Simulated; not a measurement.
# CH₃AgF₃P: a spread of methods and bases

Aim: run CH₃AgF₃P under a spread of inputs, and see what each costs and gives.

The runs use an electronic-structure code, Gaussian basis; the settings change from run to run.

## 1. The geometry

The structure was relaxed beforehand with PBE0-D4 in a triple-zeta def2 set. Ag takes a core potential in def2 sets; no spin-orbit term is included.

SMILES `[CH3][Ag-][P+](F)(F)F`, 9 atoms, charge 0, spin multiplicity 1.

Atoms are counted from 1 here; the program's logs count them from 0.

Bond lengths: C1–Ag2 2.085 Å, C1–H7 1.092 Å, C1–H8 1.092 Å, C1–H9 1.092 Å, Ag2–P3 2.328 Å, P3–F4 1.552 Å, P3–F5 1.552 Å, P3–F6 1.552 Å. Angles: Ag2–C1–H7 110.4°, Ag2–C1–H8 110.4°, Ag2–C1–H9 110.4°, H7–C1–H8 108.5°, H7–C1–H9 108.5°, H8–C1–H9 108.5°, C1–Ag2–P3 180.0°, Ag2–P3–F4 118.4°, Ag2–P3–F5 118.4°, Ag2–P3–F6 118.4°, F4–P3–F5 99.2°, F4–P3–F6 99.2°, F5–P3–F6 99.2°.

## 2. PBE0/def2-TZVP

Options: unrestricted orbitals, atoms shaken by 0.03 Å, finite nuclei, a point charge of 2.00 e beside it, D4 dispersion, the search for lower states set to full.

in.yaml

```yaml
crystal:
  periodic: [false, false, false]
  atoms:
    - {symbol: C, position_ang: [-0.280640, -1.829919, 1.344152]}
    - {symbol: Ag, position_ang: [-0.051533, -0.158539, 0.137941]}
    - {symbol: P, position_ang: [0.261952, 1.630203, -1.216789]}
    - {symbol: F, position_ang: [-0.614614, 1.822576, -2.550886]}
    - {symbol: F, position_ang: [1.662588, 1.968185, -1.799916]}
    - {symbol: F, position_ang: [0.005676, 3.069740, -0.614568]}
    - {symbol: H, position_ang: [0.634359, -2.142034, 1.862461]}
    - {symbol: H, position_ang: [-0.595209, -2.733814, 0.699229]}
    - {symbol: H, position_ang: [-0.978794, -1.692103, 2.107559]}
basis:
  gaussian: {orbitals: def2-TZVP, nuclear_model: gaussian, point_charges: [{charge: 2.00, position_ang: [6.459, -0.329, 0.553]}]}
magnetization: {spin_polarized: true, initial_magnetization: 0}
hamiltonian: {xc: {name: PBE0}, dispersion: d4}
scf: {lower_state_search: full}
```

The run is started by

```bash
$ dft run in.yaml --threads 4 --pin off --events-out ev --progress --plain --max-ram 11315MiB
```

The program printed:

```text
Functional definition: PBE0
  name "PBE0"
  cite "Adamo & Barone, J. Chem. Phys. 110, 6158 (1999) doi:10.1063/1.478522"
  cite "Perdew, Burke & Ernzerhof, Phys. Rev. Lett. 77, 3865 (1996) doi:10.1103/PhysRevLett.77.3865"
  parent pbe
  parameter a = 0.25
  parameter kappa = 0.804
  parameter beta = 0.06672455060314922
  exchange = (1 - a)*pbe_x(kappa = kappa, mu = beta*pi^2/3) + a*exact_x
  correlation = pbe_c(beta = beta)
1448 factors; their error is unknown
mean field evaluation 1: about -22508.8698 eV, gradient 5.2e1 eV
mean field evaluation 2: about -22461.2950 eV, gradient 1.1e2 eV
mean field evaluation 4: about -22519.4338 eV, gradient 8.1e0 eV
mean field evaluation 8: about -22519.6090 eV, gradient 4.4e-2 eV
mean field evaluation 16: about -22519.6707 eV, gradient 1.9e-4 eV
mean field evaluation 32: about -22519.6089 eV, gradient 1.1e-1 eV
mean field evaluation 64: about -22519.6707 eV, gradient 1.4e-4 eV
mean field evaluation 96: about -22519.5815 eV, gradient 2.9e0 eV
mean field -22519.67067925 eV, -827.5826330815 hartree, gradient 3.5e-5 eV, S^2 0.000000; 4 other end points of the search recorded, 0 dependent functions left out
reference -22519.67071538 eV, -827.5826344090 hartree; 35, 35 occupied and 184, 184 virtual orbitals, 1448 factors
Total energy: -22519.84243009 eV, -827.5889448084 hartree
```

Run time: 18 s. Hardware: 4 threads of Arm Neoverse V1, shared host; peak memory 1.1 GiB.

⟨S²⟩ 0.000.

## 3. BHLYP/def2-mTZVP

This run has atoms shaken by 0.15 Å.

in.yaml

```yaml
crystal:
  periodic: [false, false, false]
  atoms:
    - {symbol: C, position_ang: [-0.199332, -1.775350, 1.598937]}
    - {symbol: Ag, position_ang: [-0.072549, -0.427780, 0.333587]}
    - {symbol: P, position_ang: [0.381849, 1.641259, -1.438971]}
    - {symbol: F, position_ang: [-0.658046, 1.842657, -2.488393]}
    - {symbol: F, position_ang: [1.438956, 1.806900, -1.739048]}
    - {symbol: F, position_ang: [0.194055, 2.998505, -0.401205]}
    - {symbol: H, position_ang: [0.774463, -2.259571, 1.963057]}
    - {symbol: H, position_ang: [-0.896510, -2.762805, 0.976120]}
    - {symbol: H, position_ang: [-1.151080, -1.785959, 2.077236]}
basis:
  gaussian: {orbitals: def2-mTZVP}
hamiltonian: {xc: {name: BHLYP}}
output: {forces: true}
```

Same command.

The program printed, shortened:

```text
Functional definition: BHLYP
  name "BHLYP"
  cite "Becke, J. Chem. Phys. 98, 1372 (1993) doi:10.1063/1.464304"
  cite "Becke, Phys. Rev. A 38, 3098 (1988) doi:10.1103/PhysRevA.38.3098"
  cite "Lee, Yang & Parr, Phys. Rev. B 37, 785 (1988) doi:10.1103/PhysRevB.37.785"
[...]
1282 factors; integrals over basis functions are off by at most 1.0e-3 eV
[...]
mean field -22511.12001419 eV, -827.2684019365 hartree, gradient 2.3e-5 eV, S^2 0.000000; 0 other end points of the search recorded, 0 dependent functions left out
[...]
reference -22511.12020209 eV, -827.2684088415 hartree; 35, 35 occupied and 105, 105 virtual orbitals, 1282 factors
Total energy: -22511.12020209 eV, -827.2684088415 hartree
Atom 0 at    -0.199332    -1.775350     1.598937 Å, force    -1.516058    -7.126920     0.024538 eV/Å
Atom 1 at    -0.072549    -0.427780     0.333587 Å, force     0.633425     3.991045    -3.773587 eV/Å
Atom 2 at     0.381849     1.641259    -1.438971 Å, force   -71.256056   -12.920788    28.365386 eV/Å
Atom 3 at    -0.658046     1.842657    -2.488393 Å, force    -1.299927     1.708745    -2.865381 eV/Å
Atom 4 at     1.438956     1.806900    -1.739048 Å, force    72.515859    12.363611   -22.657813 eV/Å
Atom 5 at     0.194055     2.998505    -0.401205 Å, force    -0.094726    -1.597645    -2.313478 eV/Å
Atom 6 at     0.774463    -2.259571     1.963057 Å, force    -2.309161     0.695321     0.162818 eV/Å
Atom 7 at    -0.896510    -2.762805     0.976120 Å, force     2.895498     1.961000     0.533789 eV/Å
Atom 8 at    -1.151080    -1.785959     2.077236 Å, force     0.431147     0.925632     2.523728 eV/Å
Dipole moment:     0.488530     0.584972    -1.051031 e Å
```

It took 2.8 s on 4 threads of Arm Neoverse V1, shared host.

Largest force 77.775 eV/Å, dipole 6.24 D.

## 4. PBE0-DH/STO-3G

Set apart from the defaults: atoms shaken by 0.08 Å.

in.yaml

```yaml
crystal:
  periodic: [false, false, false]
  atoms:
    - {symbol: C, position_ang: [-0.444750, -1.955229, 1.315543]}
    - {symbol: Ag, position_ang: [-0.079409, -0.177886, 0.048799]}
    - {symbol: P, position_ang: [0.343864, 1.720899, -1.315502]}
    - {symbol: F, position_ang: [-0.677016, 1.866827, -2.596107]}
    - {symbol: F, position_ang: [1.734098, 1.960741, -1.792619]}
    - {symbol: F, position_ang: [0.012437, 3.134883, -0.645967]}
    - {symbol: H, position_ang: [0.557873, -2.230407, 1.727444]}
    - {symbol: H, position_ang: [-0.630523, -2.657084, 0.605636]}
    - {symbol: H, position_ang: [-0.971936, -1.758752, 2.146312]}
basis:
  gaussian: {orbitals: STO-3G}
hamiltonian: {xc: {name: PBE0-DH}}
```

The command is unchanged.

The program printed, shortened:

```text
Functional definition: PBE0-DH
  name "PBE0-DH"
  cite "Brémond & Adamo, J. Chem. Phys. 135, 024106 (2011) doi:10.1063/1.3604569"
  cite "Perdew, Burke & Ernzerhof, Phys. Rev. Lett. 77, 3865 (1996) doi:10.1103/PhysRevLett.77.3865"
[...]
769 factors; integrals over basis functions are off by at most 5.2e-4 eV
[...]
mean field -158362.01815499 eV, -5819.6968255648 hartree, gradient 3.0e-6 eV, S^2 0.000000; 0 other end points of the search recorded, 0 dependent functions left out
23 core orbitals not correlated: weight in the atoms' cores, before any rotation towards them, 1.000 or more for the frozen orbitals, at most 0.000 for the correlated occupied ones
reference -158362.01816661 eV, -5819.6968259916 hartree; 26, 26 occupied and 10, 10 virtual orbitals, 769 factors
second order -7.41496462 eV of doubles, -0.00000000 eV of singles
Total energy: -158362.94503719 eV, -5819.7308878571 hartree
```

Run time: 1.5 s. Hardware: 4 threads of Arm Neoverse V1, shared host.

## 5. PBEsol/def2-SVP

Set apart from the defaults: multiplicity 3, restricted open-shell orbitals, D4 dispersion.

in.yaml

```yaml
crystal:
  periodic: [false, false, false]
  atoms:
    - {symbol: C, position_ang: [-0.280927, -1.864373, 1.338044]}
    - {symbol: Ag, position_ang: [-0.027859, -0.182655, 0.131258]}
    - {symbol: P, position_ang: [0.255229, 1.694445, -1.216055]}
    - {symbol: F, position_ang: [-0.603755, 1.816030, -2.502840]}
    - {symbol: F, position_ang: [1.657198, 1.960187, -1.826167]}
    - {symbol: F, position_ang: [-0.018212, 3.092773, -0.600971]}
    - {symbol: H, position_ang: [0.659363, -2.127471, 1.827979]}
    - {symbol: H, position_ang: [-0.610226, -2.717197, 0.740001]}
    - {symbol: H, position_ang: [-1.030810, -1.671729, 2.108742]}
basis:
  gaussian: {orbitals: def2-SVP}
magnetization: {spin_polarized: false, initial_magnetization: 2}
hamiltonian: {xc: {name: PBEsol}, dispersion: d4}
output: {forces: true}
```

Launched as before.

The program printed, shortened:

```text
Functional definition: PBEsol
  name "PBEsol"
  cite "Perdew et al., Phys. Rev. Lett. 100, 136406 (2008) doi:10.1103/PhysRevLett.100.136406"
  cite "Perdew, Burke & Ernzerhof, Phys. Rev. Lett. 77, 3865 (1996) doi:10.1103/PhysRevLett.77.3865"
  parent pbesol
[...]
1265 factors; their error is unknown
[...]
mean field -22450.12887832 eV, -825.0270190343 hartree, gradient 4.8e-9 eV, S^2 2.000000; 14 other end points of the search recorded, 0 dependent functions left out
[...]
reference -22450.12894169 eV, -825.0270213632 hartree; 36, 34 occupied and 84, 86 virtual orbitals, 1265 factors
Total energy: -22450.19693317 eV, -825.0295200040 hartree
Atom 0 at    -0.280927    -1.864373     1.338044 Å, force    -0.152881    -0.725310     0.296390 eV/Å
Atom 1 at    -0.027859    -0.182655     0.131258 Å, force     0.093829    -0.023677     0.053305 eV/Å
Atom 2 at     0.255229     1.694445    -1.216055 Å, force     0.339052    -3.291193     2.120201 eV/Å
Atom 3 at    -0.603755     1.816030    -2.502840 Å, force    -1.405625     0.798656    -1.727905 eV/Å
Atom 4 at     1.657198     1.960187    -1.826167 Å, force     1.739796     0.241704    -0.708037 eV/Å
Atom 5 at    -0.018212     3.092773    -0.600971 Å, force    -0.767782     2.201265     0.376759 eV/Å
Atom 6 at     0.659363    -2.127471     1.827979 Å, force     0.827029     0.323544     0.071860 eV/Å
Atom 7 at    -0.610226    -2.717197     0.740001 Å, force    -0.180932    -0.203112    -0.777708 eV/Å
Atom 8 at    -1.030810    -1.671729     2.108742 Å, force    -0.492487     0.678123     0.295135 eV/Å
Dipole moment:    -0.107170    -0.501645     0.350202 e Å
```

It took 56 s on 4 threads of Arm Neoverse V1, shared host.

Largest force 3.930 eV/Å, dipole 2.98 D.

## 6. B2PLYP/def2-mTZVP

Set apart from the defaults: charge +1, multiplicity 2, a grid of angular degree 47, a point charge of 2.00 e beside it.

in.yaml, as its differences from that of step 5:

```diff
@@ -13,5 +13,5 @@
 basis:
-  gaussian: {orbitals: def2-SVP}
-magnetization: {spin_polarized: false, initial_magnetization: 2}
-hamiltonian: {xc: {name: PBEsol}, dispersion: d4}
-output: {forces: true}
+  gaussian: {orbitals: def2-mTZVP, final_grid: {core_spheres: 20, valence_spheres: 16, degree: 47}, point_charges: [{charge: 2.00, position_ang: [4.790, -0.108, 0.072]}]}
+total_charge: 1
+magnetization: {spin_polarized: true, initial_magnetization: 1}
+hamiltonian: {xc: {name: B2PLYP}}
```

Same command.

The program printed, shortened:

```text
Functional definition: B2PLYP
  name "B2PLYP"
  cite "Grimme, J. Chem. Phys. 124, 034108 (2006) doi:10.1063/1.2148954"
  cite "Becke, Phys. Rev. A 38, 3098 (1988) doi:10.1103/PhysRevA.38.3098"
  cite "Lee, Yang & Parr, Phys. Rev. B 37, 785 (1988) doi:10.1103/PhysRevB.37.785"
[...]
1281 factors; integrals over basis functions are off by at most 1.0e-3 eV
[...]
mean field -22491.72271922 eV, -826.5555644942 hartree, gradient 5.1e-6 eV, S^2 0.757924; 0 other end points of the search recorded, 0 dependent functions left out
9 core orbitals not correlated: weight in the atoms' cores, before any rotation towards them, 1.000 or more for the frozen orbitals, at most 0.000 for the correlated occupied ones
reference -22491.72288987 eV, -826.5555707653 hartree; 26, 25 occupied and 105, 106 virtual orbitals, 1281 factors
second order -34.35095782 eV of doubles, -0.00000000 eV of singles
Total energy: -22500.99764848 eV, -826.8964118576 hartree
```

It took 8.5 s on 4 threads of Arm Neoverse V1, shared host.

⟨S²⟩ 0.758.

## 7. PBE/def2-TZVP

Set apart from the defaults: atoms shaken by 0.15 Å, D4 dispersion.

in.yaml

```yaml
crystal:
  periodic: [false, false, false]
  atoms:
    - {symbol: C, position_ang: [-0.241306, -1.998779, 1.511293]}
    - {symbol: Ag, position_ang: [-0.014004, -0.461961, 0.085359]}
    - {symbol: P, position_ang: [0.295915, 1.997381, -1.242002]}
    - {symbol: F, position_ang: [-0.626741, 1.987502, -2.491850]}
    - {symbol: F, position_ang: [1.562333, 1.988488, -1.743513]}
    - {symbol: F, position_ang: [-0.048677, 2.774231, -0.358420]}
    - {symbol: H, position_ang: [0.727737, -2.158492, 1.660130]}
    - {symbol: H, position_ang: [-0.494705, -2.763794, 0.911300]}
    - {symbol: H, position_ang: [-0.942371, -1.807253, 2.116770]}
basis:
  gaussian: {orbitals: def2-TZVP}
hamiltonian: {xc: {name: PBE}, dispersion: d4}
output: {forces: true}
```

Same command.

The program printed, shortened:

```text
Functional definition: PBE
  name "PBE"
  cite "Perdew, Burke & Ernzerhof, Phys. Rev. Lett. 77, 3865 (1996) doi:10.1103/PhysRevLett.77.3865"
  parent pbe
[...]
1403 factors; their error is unknown
[...]
mean field -22511.25546624 eV, -827.2733797072 hartree, gradient 2.3e-5 eV, S^2 0.000000; 0 other end points of the search recorded, 0 dependent functions left out
[...]
reference -22511.25551971 eV, -827.2733816722 hartree; 35, 35 occupied and 184, 184 virtual orbitals, 1403 factors
Total energy: -22511.45232806 eV, -827.2806142457 hartree
Atom 0 at    -0.241306    -1.998779     1.511293 Å, force     2.267981     1.596913    -5.196963 eV/Å
Atom 1 at    -0.014004    -0.461961     0.085359 Å, force    -0.112862     1.350028    -0.335479 eV/Å
Atom 2 at     0.295915     1.997381    -1.242002 Å, force    -2.917171   -30.916078   -16.261567 eV/Å
Atom 3 at    -0.626741     1.987502    -2.491850 Å, force    -0.633853     2.029959    -1.562383 eV/Å
Atom 4 at     1.562333     1.988488    -1.743513 Å, force    12.639116     2.661471    -5.469144 eV/Å
Atom 5 at    -0.048677     2.774231    -0.358420 Å, force    -9.169939    25.234098    23.691362 eV/Å
Atom 6 at     0.727737    -2.158492     1.660130 Å, force     4.165654    -0.453903     2.077629 eV/Å
Atom 7 at    -0.494705    -2.763794     0.911300 Å, force    -1.430227    -3.155937    -2.358045 eV/Å
Atom 8 at    -0.942371    -1.807253     2.116770 Å, force    -4.808698     1.653448     5.414588 eV/Å
Dipole moment:     0.283085     1.360861    -0.550241 e Å
```

Run time: 2.5 s. Hardware: 4 threads of Arm Neoverse V1, shared host.

Largest force 35.807 eV/Å, dipole 7.18 D.

## 8. PBEsol/def2-mTZVPP

This run has unrestricted orbitals, D3(BJ) with three-body dispersion.

in.yaml

```yaml
crystal:
  periodic: [false, false, false]
  atoms:
    - {symbol: C, position_ang: [-0.280927, -1.864373, 1.338044]}
    - {symbol: Ag, position_ang: [-0.027859, -0.182655, 0.131258]}
    - {symbol: P, position_ang: [0.255229, 1.694445, -1.216055]}
    - {symbol: F, position_ang: [-0.603755, 1.816030, -2.502840]}
    - {symbol: F, position_ang: [1.657198, 1.960187, -1.826167]}
    - {symbol: F, position_ang: [-0.018212, 3.092773, -0.600971]}
    - {symbol: H, position_ang: [0.659363, -2.127471, 1.827979]}
    - {symbol: H, position_ang: [-0.610226, -2.717197, 0.740001]}
    - {symbol: H, position_ang: [-1.030810, -1.671729, 2.108742]}
basis:
  gaussian: {orbitals: def2-mTZVPP}
magnetization: {spin_polarized: true, initial_magnetization: 0}
hamiltonian: {xc: {name: PBEsol}, dispersion: d3bjatm}
```

Launched as before.

The program printed:

```text
Functional definition: PBEsol
  name "PBEsol"
  cite "Perdew et al., Phys. Rev. Lett. 100, 136406 (2008) doi:10.1103/PhysRevLett.100.136406"
  cite "Perdew, Burke & Ernzerhof, Phys. Rev. Lett. 77, 3865 (1996) doi:10.1103/PhysRevLett.77.3865"
  parent pbesol
  exchange = pbesol_x
  correlation = pbesol_c
1414 factors; their error is unknown
mean field evaluation 1: about -22457.1799 eV, gradient 5.5e1 eV
mean field evaluation 2: about -22348.1841 eV, gradient 1.3e2 eV
mean field evaluation 4: about -22468.6716 eV, gradient 1.8e1 eV
mean field evaluation 8: about -22469.6799 eV, gradient 1.5e-1 eV
mean field evaluation 16: about -22469.6664 eV, gradient 6.5e-4 eV
mean field -22469.66639363 eV, -825.7450094789 hartree, gradient 3.2e-5 eV, S^2 0.000000; 0 other end points of the search recorded, 0 dependent functions left out
reference -22469.66644137 eV, -825.7450112336 hartree; 35, 35 occupied and 131, 131 virtual orbitals, 1414 factors
Total energy: -22469.74824978 eV, -825.7480176371 hartree
```

It took 3 s on 4 threads of Arm Neoverse V1, shared host.

⟨S²⟩ 0.000.

## 9. B3LYP5/def2-TZVPP

Set apart from the defaults: charge -1, multiplicity 2, atoms shaken by 0.15 Å.

in.yaml

```yaml
crystal:
  periodic: [false, false, false]
  atoms:
    - {symbol: C, position_ang: [-0.359648, -1.882332, 1.136689]}
    - {symbol: Ag, position_ang: [0.057891, -0.348661, 0.289788]}
    - {symbol: P, position_ang: [0.281349, 1.687110, -0.959828]}
    - {symbol: F, position_ang: [-0.680182, 1.725370, -2.388120]}
    - {symbol: F, position_ang: [1.461050, 1.893298, -2.016434]}
    - {symbol: F, position_ang: [-0.044567, 3.026450, -0.545104]}
    - {symbol: H, position_ang: [0.556282, -2.154661, 1.827219]}
    - {symbol: H, position_ang: [-0.479270, -2.709092, 0.631790]}
    - {symbol: H, position_ang: [-0.884339, -1.644810, 2.429240]}
basis:
  gaussian: {orbitals: def2-TZVPP}
total_charge: -1
magnetization: {spin_polarized: true, initial_magnetization: 1}
hamiltonian: {xc: {name: B3LYP5}}
output: {forces: true}
```

The command is unchanged.

The program printed, shortened:

```text
Functional definition: B3LYP5
  name "B3LYP5"
  cite "Stephens, Devlin, Chabalowski & Frisch, J. Phys. Chem. 98, 11623 (1994) doi:10.1021/j100096a001"
  cite "Becke, Phys. Rev. A 38, 3098 (1988) doi:10.1103/PhysRevA.38.3098"
  cite "Lee, Yang & Parr, Phys. Rev. B 37, 785 (1988) doi:10.1103/PhysRevB.37.785"
  cite "Vosko, Wilk & Nusair, Can. J. Phys. 58, 1200 (1980) doi:10.1139/p80-159"
[...]
1484 factors; their error is unknown
[...]
mean field -22524.24754446 eV, -827.7508297756 hartree, gradient 3.7e-5 eV, S^2 0.753477; 3 other end points of the search recorded, 0 dependent functions left out
[...]
reference -22524.24782878 eV, -827.7508402242 hartree; 36, 35 occupied and 228, 229 virtual orbitals, 1484 factors
Total energy: -22524.24782878 eV, -827.7508402242 hartree
Atom 0 at    -0.359648    -1.882332     1.136689 Å, force     1.485991    -0.235469    10.754436 eV/Å
Atom 1 at     0.057891    -0.348661     0.289788 Å, force     0.914263     5.848957    -3.071867 eV/Å
Atom 2 at     0.281349     1.687110    -0.959828 Å, force     1.064878    -7.668824    -2.534861 eV/Å
Atom 3 at    -0.680182     1.725370    -2.388120 Å, force    -0.605068     0.245117     0.396806 eV/Å
Atom 4 at     1.461050     1.893298    -2.016434 Å, force     1.455896     0.294001    -0.187917 eV/Å
Atom 5 at    -0.044567     3.026450    -0.545104 Å, force    -1.801662     7.128356     2.096231 eV/Å
Atom 6 at     0.556282    -2.154661     1.827219 Å, force    -0.521584     0.112034    -1.522759 eV/Å
Atom 7 at    -0.479270    -2.709092     0.631790 Å, force    -1.976741    -4.664509    -2.019025 eV/Å
Atom 8 at    -0.884339    -1.644810     2.429240 Å, force    -0.015974    -1.059663    -3.911044 eV/Å
Dipole moment:     0.089384     0.207287     0.113433 e Å
```

Wall time 15 s (4 threads of Arm Neoverse V1, shared host); peak memory 0.99 GiB.

Largest force 10.859 eV/Å, ⟨S²⟩ 0.753.

## 10. HSE06/ANO-RCC-VTZP

Set apart from the defaults: coordinates scaled by 1.05, D3(BJ) dispersion.

in.yaml

```yaml
crystal:
  periodic: [false, false, false]
  atoms:
    - {symbol: C, position_ang: [-0.294974, -1.957592, 1.404946]}
    - {symbol: Ag, position_ang: [-0.029252, -0.191788, 0.137821]}
    - {symbol: P, position_ang: [0.267990, 1.779167, -1.276858]}
    - {symbol: F, position_ang: [-0.633943, 1.906831, -2.627982]}
    - {symbol: F, position_ang: [1.740058, 2.058196, -1.917476]}
    - {symbol: F, position_ang: [-0.019123, 3.247412, -0.631020]}
    - {symbol: H, position_ang: [0.692331, -2.233844, 1.919378]}
    - {symbol: H, position_ang: [-0.640737, -2.853057, 0.777001]}
    - {symbol: H, position_ang: [-1.082350, -1.755315, 2.214179]}
basis:
  gaussian: {orbitals: ANO-RCC-VTZP}
hamiltonian: {xc: {name: HSE06}, dispersion: d3bj}
```

Same command.

The program printed, shortened:

```text
Functional definition: HSE06
  name "HSE06"
  cite "Heyd, Scuseria & Ernzerhof, J. Chem. Phys. 118, 8207 (2003) doi:10.1063/1.1564060"
  cite "Krukau, Vydrov, Izmaylov & Scuseria, J. Chem. Phys. 125, 224106 (2006) doi:10.1063/1.2404663"
  cite "Heyd & Scuseria, J. Chem. Phys. 120, 7274 (2004) doi:10.1063/1.1668634"
  cite "Ernzerhof & Perdew, J. Chem. Phys. 109, 3313 (1998) doi:10.1063/1.476928"
  cite "Perdew, Burke & Ernzerhof, Phys. Rev. Lett. 77, 3865 (1996) doi:10.1103/PhysRevLett.77.3865"
  parent pbe
[...]
  # The whole range is PBE's own exchange, as in plane waves. The composition of these papers is wPBEh.
[...]
2194 factors; their error is unknown
121 factors; integrals over basis functions are off by at most 1.6e-6 eV
[...]
mean field -163179.63450423 eV, -5996.7409609015 hartree, gradient 2.7e-5 eV, S^2 0.000000; 0 other end points of the search recorded, 0 dependent functions left out
reference -163179.63460244 eV, -5996.7409645107 hartree; 49, 49 occupied and 215, 215 virtual orbitals, 2194 factors
Total energy: -163179.77109562 eV, -5996.7459805424 hartree
Relativity: scalar
```

Run time: 12 s. Hardware: 4 threads of Arm Neoverse V1, shared host; peak memory 1.1 GiB.

## 11. All runs side by side

| level | charge | multiplicity | geometry | functions | energy (eV) | time |
| --- | --- | --- | --- | --- | --- | --- |
| PBE0/def2-TZVP | 0 | 1 | shaken, point charge | 219 | -22519.842 | 18 s |
| BHLYP/def2-mTZVP | 0 | 1 | shaken | 140 | -22511.120 | 2.8 s |
| PBE0-DH/STO-3G | 0 | 1 | shaken | 59 | -158362.945 | 1.5 s |
| PBEsol/def2-SVP | 0 | 3 | relaxed | 120 | -22450.197 | 56 s |
| B2PLYP/def2-mTZVP | 1 | 2 | relaxed, point charge | 140 | -22500.998 | 8.5 s |
| PBE/def2-TZVP | 0 | 1 | shaken | 219 | -22511.452 | 2.5 s |
| PBEsol/def2-mTZVPP | 0 | 1 | relaxed | 166 | -22469.748 | 3 s |
| B3LYP5/def2-TZVPP | -1 | 2 | shaken | 264 | -22524.248 | 15 s |
| HSE06/ANO-RCC-VTZP | 0 | 1 | scaled | 264 | -163179.771 | 12 s |

## 12. Results

| quantity | value |
| --- | --- |
| runs | 9 |
| quickest | PBE0-DH/STO-3G, 1.5 s |
| slowest | PBEsol/def2-SVP, 56 s |

**Reading.** The runs differ in state or geometry as well as level, so their energies can't be set against each other. Run time spans a factor of 37, from PBE0-DH/STO-3G to PBEsol/def2-SVP. The jobs differ in tasks and options as well as level.
